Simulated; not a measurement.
# Ge(SH)2H2 (GeH₄S₂): a spread of methods and bases

Aim: run Ge(SH)2H2 (GeH₄S₂) under a spread of inputs, and see what each costs and gives.

The runs use an electronic-structure code, Gaussian basis; the settings change from run to run.

## (1) The geometry

The geometry comes from an earlier relaxation with PBE-D4 in a triple-zeta def2 set; it is a stationary point, not always the lowest conformer.

7 atoms, charge 0, spin multiplicity 1.

Atoms are counted from 1 here; the program's logs count them from 0.

Bond lengths: Ge1–S2 2.239 Å, Ge1–S4 2.239 Å, Ge1–H6 1.546 Å, Ge1–H7 1.546 Å, S2–H3 1.354 Å, S4–H5 1.354 Å. Angles: S2–Ge1–S4 112.3°, S2–Ge1–H6 112.0°, S2–Ge1–H7 104.1°, S4–Ge1–H6 104.1°, S4–Ge1–H7 112.0°, H6–Ge1–H7 112.5°, Ge1–S2–H3 93.6°, Ge1–S4–H5 93.6°.

## (2) B97/def2-mTZVP

Options: charge +1, multiplicity 2, restricted open-shell orbitals, coordinates scaled by 1.25, a grid of angular degree 11.

Contents of in.yaml:

```yaml
crystal:
  periodic: [false, false, false]
  atoms:
    - {symbol: Ge, position_ang: [-0.667146, 0.015678, -0.468186]}
    - {symbol: S, position_ang: [-0.727705, -0.051035, 2.328921]}
    - {symbol: H, position_ang: [0.183274, 1.366676, 2.489704]}
    - {symbol: S, position_ang: [1.943690, 0.022374, -1.475842]}
    - {symbol: H, position_ang: [2.359757, -1.426171, -0.704978]}
    - {symbol: H, position_ang: [-1.448084, 1.637416, -1.170818]}
    - {symbol: H, position_ang: [-1.643799, -1.564926, -0.998788]}
basis:
  gaussian: {orbitals: def2-mTZVP, final_grid: {core_spheres: 5, valence_spheres: 4, degree: 11}}
total_charge: 1
magnetization: {spin_polarized: false, initial_magnetization: 1}
hamiltonian: {xc: {name: B97}}
scf: {omitted_lower_state_checks: [starts]}
output: {forces: true}
```

Launch:

```console
$ dft run in.yaml --threads 4 --pin off --events-out ev --progress --plain --max-ram 3916MiB
```

What it wrote, shortened:

```text
Functional definition: B97
  name "B97"
  cite "Becke, J. Chem. Phys. 107, 8554 (1997) doi:10.1063/1.475007"
[...]
      + integral(e_c_pw_opposite_spin*poly(b97_u_opposite, cos0, cos1, cos2))
[...]
870 factors; integrals over basis functions are off by at most 5.0e-4 eV
[...]
mean field -78235.89601927 eV, -2875.1161485131 hartree, gradient 2.3e-5 eV, S^2 0.750000; 0 other end points of the search recorded, 0 dependent functions left out
[...]
reference -78235.89602720 eV, -2875.1161488046 hartree; 34, 33 occupied and 58, 59 virtual orbitals, 870 factors
Total energy: -78235.89602720 eV, -2875.1161488046 hartree
Atom 0 at    -0.667146     0.015678    -0.468186 Å, force    -1.112810     0.025531    -0.780699 eV/Å
Atom 1 at    -0.727705    -0.051035     2.328921 Å, force     2.264483     3.226939    -1.827742 eV/Å
Atom 2 at     0.183274     1.366676     2.489704 Å, force    -2.040587    -3.118940    -0.329228 eV/Å
Atom 3 at     1.943690     0.022374    -1.475842 Å, force    -1.050181    -3.254409     2.680859 eV/Å
Atom 4 at     2.359757    -1.426171    -0.704978 Å, force    -0.904655     3.187325    -1.738512 eV/Å
Atom 5 at    -1.448084     1.637416    -1.170818 Å, force     1.255773    -2.309727     1.158480 eV/Å
Atom 6 at    -1.643799    -1.564926    -0.998788 Å, force     1.587978     2.243281     0.836842 eV/Å
Dipole moment:     0.071265    -0.001607     0.050011 e Å
Checks for a lower state left out: starts
```

Wall time 11 s (4 threads of Intel Xeon at 2.50GHz, shared host).

Largest force 4.345 eV/Å.

## (3) CAM-B3LYP/def2-mTZVP

Options: atoms shaken by 0.03 Å.

Contents of in.yaml:

```yaml
crystal:
  periodic: [false, false, false]
  atoms:
    - {symbol: Ge, position_ang: [-0.506744, 0.006163, -0.364715]}
    - {symbol: S, position_ang: [-0.534097, -0.086738, 1.855038]}
    - {symbol: H, position_ang: [0.187620, 1.068313, 1.998943]}
    - {symbol: S, position_ang: [1.528631, 0.032418, -1.160315]}
    - {symbol: H, position_ang: [1.885787, -1.156425, -0.588032]}
    - {symbol: H, position_ang: [-1.202237, 1.276955, -0.954157]}
    - {symbol: H, position_ang: [-1.316888, -1.255232, -0.839251]}
basis:
  gaussian: {orbitals: def2-mTZVP}
hamiltonian: {xc: {name: CAM-B3LYP}}
scf: {omitted_lower_state_checks: [starts]}
```

Launched as before.

What it wrote, shortened:

```text
Functional definition: CAM-B3LYP
  name "CAM-B3LYP"
  cite "Yanai, Tew & Handy, Chem. Phys. Lett. 393, 51 (2004) doi:10.1016/j.cplett.2004.06.011"
  cite "Iikura, Tsuneda, Yanai & Hirao, J. Chem. Phys. 115, 3540 (2001) doi:10.1063/1.1383587"
  cite "Becke, Phys. Rev. A 38, 3098 (1988) doi:10.1103/PhysRevA.38.3098"
  cite "Lee, Yang & Parr, Phys. Rev. B 37, 785 (1988) doi:10.1103/PhysRevB.37.785"
  cite "Vosko, Wilk & Nusair, Can. J. Phys. 58, 1200 (1980) doi:10.1139/p80-159"
[...]
  # Exact exchange under (alpha + beta erf(omega r))/r, Becke's under what is left of 1/r.
[...]
870 factors; integrals over basis functions are off by at most 7.6e-4 eV
298 factors; integrals over basis functions are off by at most 7.5e-6 eV
[...]
mean field -78259.21575543 eV, -2875.9731330105 hartree, gradient 7.6e-5 eV, S^2 0.000000; 0 other end points of the search recorded, 0 dependent functions left out
reference -78259.21587940 eV, -2875.9731375664 hartree; 34, 34 occupied and 58, 58 virtual orbitals, 870 factors
Total energy: -78259.21587940 eV, -2875.9731375664 hartree
Checks for a lower state left out: starts
```

Run time: 6.5 s. Hardware: 4 threads of Intel Xeon at 2.50GHz, shared host.

## (4) B3LYP5/def2-TZVP

This run has unrestricted orbitals.

Contents of in.yaml:

```yaml
crystal:
  periodic: [false, false, false]
  atoms:
    - {symbol: Ge, position_ang: [-0.533717, 0.012543, -0.374549]}
    - {symbol: S, position_ang: [-0.582164, -0.040828, 1.863136]}
    - {symbol: H, position_ang: [0.146620, 1.093340, 1.991763]}
    - {symbol: S, position_ang: [1.554952, 0.017899, -1.180674]}
    - {symbol: H, position_ang: [1.887805, -1.140937, -0.563982]}
    - {symbol: H, position_ang: [-1.158467, 1.309933, -0.936654]}
    - {symbol: H, position_ang: [-1.315039, -1.251940, -0.799031]}
basis:
  gaussian: {orbitals: def2-TZVP}
magnetization: {spin_polarized: true, initial_magnetization: 0}
hamiltonian: {xc: {name: B3LYP5}}
scf: {omitted_lower_state_checks: [starts]}
```

Same command.

What it wrote, shortened:

```text
Functional definition: B3LYP5
  name "B3LYP5"
  cite "Stephens, Devlin, Chabalowski & Frisch, J. Phys. Chem. 98, 11623 (1994) doi:10.1021/j100096a001"
  cite "Becke, Phys. Rev. A 38, 3098 (1988) doi:10.1103/PhysRevA.38.3098"
  cite "Lee, Yang & Parr, Phys. Rev. B 37, 785 (1988) doi:10.1103/PhysRevB.37.785"
  cite "Vosko, Wilk & Nusair, Can. J. Phys. 58, 1200 (1980) doi:10.1139/p80-159"
[...]
1107 factors; their error is unknown
[...]
mean field -78251.36660800 eV, -2875.6846821626 hartree, gradient 1.1e-5 eV, S^2 0.000000; 0 other end points of the search recorded, 0 dependent functions left out
reference -78251.36685857 eV, -2875.6846913709 hartree; 34, 34 occupied and 112, 112 virtual orbitals, 1107 factors
Total energy: -78251.36685857 eV, -2875.6846913709 hartree
Checks for a lower state left out: starts
```

Run time: 9.1 s. Hardware: 4 threads of Intel Xeon at 2.50GHz, shared host.

⟨S²⟩ 0.000.

## (5) SVWN5/STO-3G

Options: multiplicity 3, coordinates scaled by 0.96, density fitting with cc-pVTZ-jkfit.

Contents of in.yaml:

```yaml
crystal:
  periodic: [false, false, false]
  atoms:
    - {symbol: Ge, position_ang: [-0.512368, 0.012041, -0.359567]}
    - {symbol: S, position_ang: [-0.558878, -0.039195, 1.788611]}
    - {symbol: H, position_ang: [0.140755, 1.049607, 1.912093]}
    - {symbol: S, position_ang: [1.492754, 0.017183, -1.133447]}
    - {symbol: H, position_ang: [1.812293, -1.095299, -0.541423]}
    - {symbol: H, position_ang: [-1.112128, 1.257535, -0.899188]}
    - {symbol: H, position_ang: [-1.262438, -1.201863, -0.767069]}
basis:
  gaussian: {orbitals: STO-3G, fitting: {mean_field: cc-pVTZ-jkfit}}
magnetization: {spin_polarized: true, initial_magnetization: 2}
hamiltonian: {xc: {name: SVWN5}}
scf: {omitted_lower_state_checks: [starts]}
```

The command is unchanged.

What it wrote:

```text
Functional definition: SVWN5
  name "SVWN5"
  cite "Dirac, Proc. Camb. Phil. Soc. 26, 376 (1930) doi:10.1017/S0305004100016108"
  cite "Slater, Phys. Rev. 81, 385 (1951) doi:10.1103/PhysRev.81.385"
  cite "Vosko, Wilk & Nusair, Can. J. Phys. 58, 1200 (1980) doi:10.1139/p80-159"
  exchange = slater_x
  correlation = vwn5_c
these checks for a lower state are left out or cut short: starts
569 factors; integrals over basis functions are off by at most 1.8e-2 eV
mean field evaluation 1: about -77112.3156 eV, gradient 1.4e2 eV
mean field evaluation 2: about -77120.5201 eV, gradient 7.4e1 eV
mean field evaluation 4: about -77170.5823 eV, gradient 3.3e1 eV
mean field evaluation 8: about -77185.9277 eV, gradient 1.2e1 eV
mean field evaluation 16: about -77188.2061 eV, gradient 6.8e-2 eV
mean field -77188.20626201 eV, -2836.6142600835 hartree, gradient 2.5e-5 eV, S^2 2.000833; 0 other end points of the search recorded, 0 dependent functions left out
reference -77188.20627909 eV, -2836.6142607112 hartree; 35, 33 occupied and 5, 7 virtual orbitals, 569 factors
Total energy: -77188.20627909 eV, -2836.6142607112 hartree
Checks for a lower state left out: starts
```

Wall time 1.1 s (4 threads of Intel Xeon at 2.50GHz, shared host).

⟨S²⟩ 2.001.

## (6) The runs in one table

```csv
level,charge,multiplicity,geometry,functions,energy (eV),time
B97/def2-mTZVP,1,2,scaled,92,-78235.896,11 s
CAM-B3LYP/def2-mTZVP,0,1,shaken,92,-78259.216,6.5 s
B3LYP5/def2-TZVP,0,1,relaxed,146,-78251.367,9.1 s
SVWN5/STO-3G,0,3,scaled,40,-77188.206,1.1 s
```

## (7) Outcome

```
quantity                 value
    runs                     4
quickest   SVWN5/STO-3G, 1.1 s
 slowest  B97/def2-mTZVP, 11 s
```

In words: The runs differ in state or geometry as well as level, so their energies can't be set against each other. Run time spans a factor of 10, from SVWN5/STO-3G to B97/def2-mTZVP. The jobs differ in tasks and options as well as level.
